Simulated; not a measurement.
# HfWC2 under changes of volume

One of the cells (11.386 Å³/atom); the others are scaled copies at fixed shape and fractional positions:

```
W Hf C
1.0
     1.58808    0.91688    5.21307
    -1.58808    0.91688    5.21307
     0.00000   -1.83376    5.21307
W Hf C
1 1 2
Direct
  0.50000 0.50000 0.50000
  0.00000 0.00000 0.00000
  0.75425 0.75425 0.75425
  0.24575 0.24575 0.24575
```

The cell comes from a database or a generator and needn't be the stable form of this composition.

```yaml
Program: an electronic-structure code
Functional: PBEsol
Potentials_or_basis: built-in PAW
Cutoff: "420 eV (not typed: the program's choice for these potentials)"
k_mesh: 10 × 10 × 10
Occupations: fermi-dirac, width 0.05 eV
Spin: no spin polarisation
```

```tsv
volume (Å³/atom)	energy over the lowest point (meV/atom)	pressure (GPa)	largest force (eV/Å)
10.703	12.18	11.6	0.053
10.930	1.07	4.2	0.013
11.158	0.00	-2.5	0.024
11.386	7.96	-8.5	0.057
11.614	24.03	-14.0	0.087
11.841	?	?	?
12.069	77.34	-23.2	0.139
```

Q: What does the run at 11.841 Å³/atom give?

A: Energy over the lowest point 47.40 meV/atom; pressure -18.8 GPa; largest force 0.114 eV/Å.

Worked out: A Birch-Murnaghan fit of order 3 (a polynomial in V^(-2/3)) to the other rows has its minimum at 11.07 Å³/atom with B0 = V·E''(V) = 321 GPa and B' = 4.2 at fixed shape and positions, which overstates the stiffness. It gives 47.35 meV/atom at 11.841 Å³/atom, against the run's 47.40, and -dE/dV = -18.8 GPa, against -18.8.

Energies are extrapolated to zero smearing.

Caveats: the PAW data sets come from PBE, with cores solved anew for the run's functional, which leaves a small shift of forces and pressure.

Run times: 7 timed runs behind this (PBEsol single point; inputs of 4 atoms) took 8.1 to 14 s of wall time each (median 12 s), on one thread of Intel Xeon at 2.3 GHz. Launch command: `dft run input.yaml --threads 1 --pin off --max-ram 3584MiB --backend cpu --events-out ev --progress --plain --runs-dir out`. The hosts were shared with other jobs. The program was a development build.
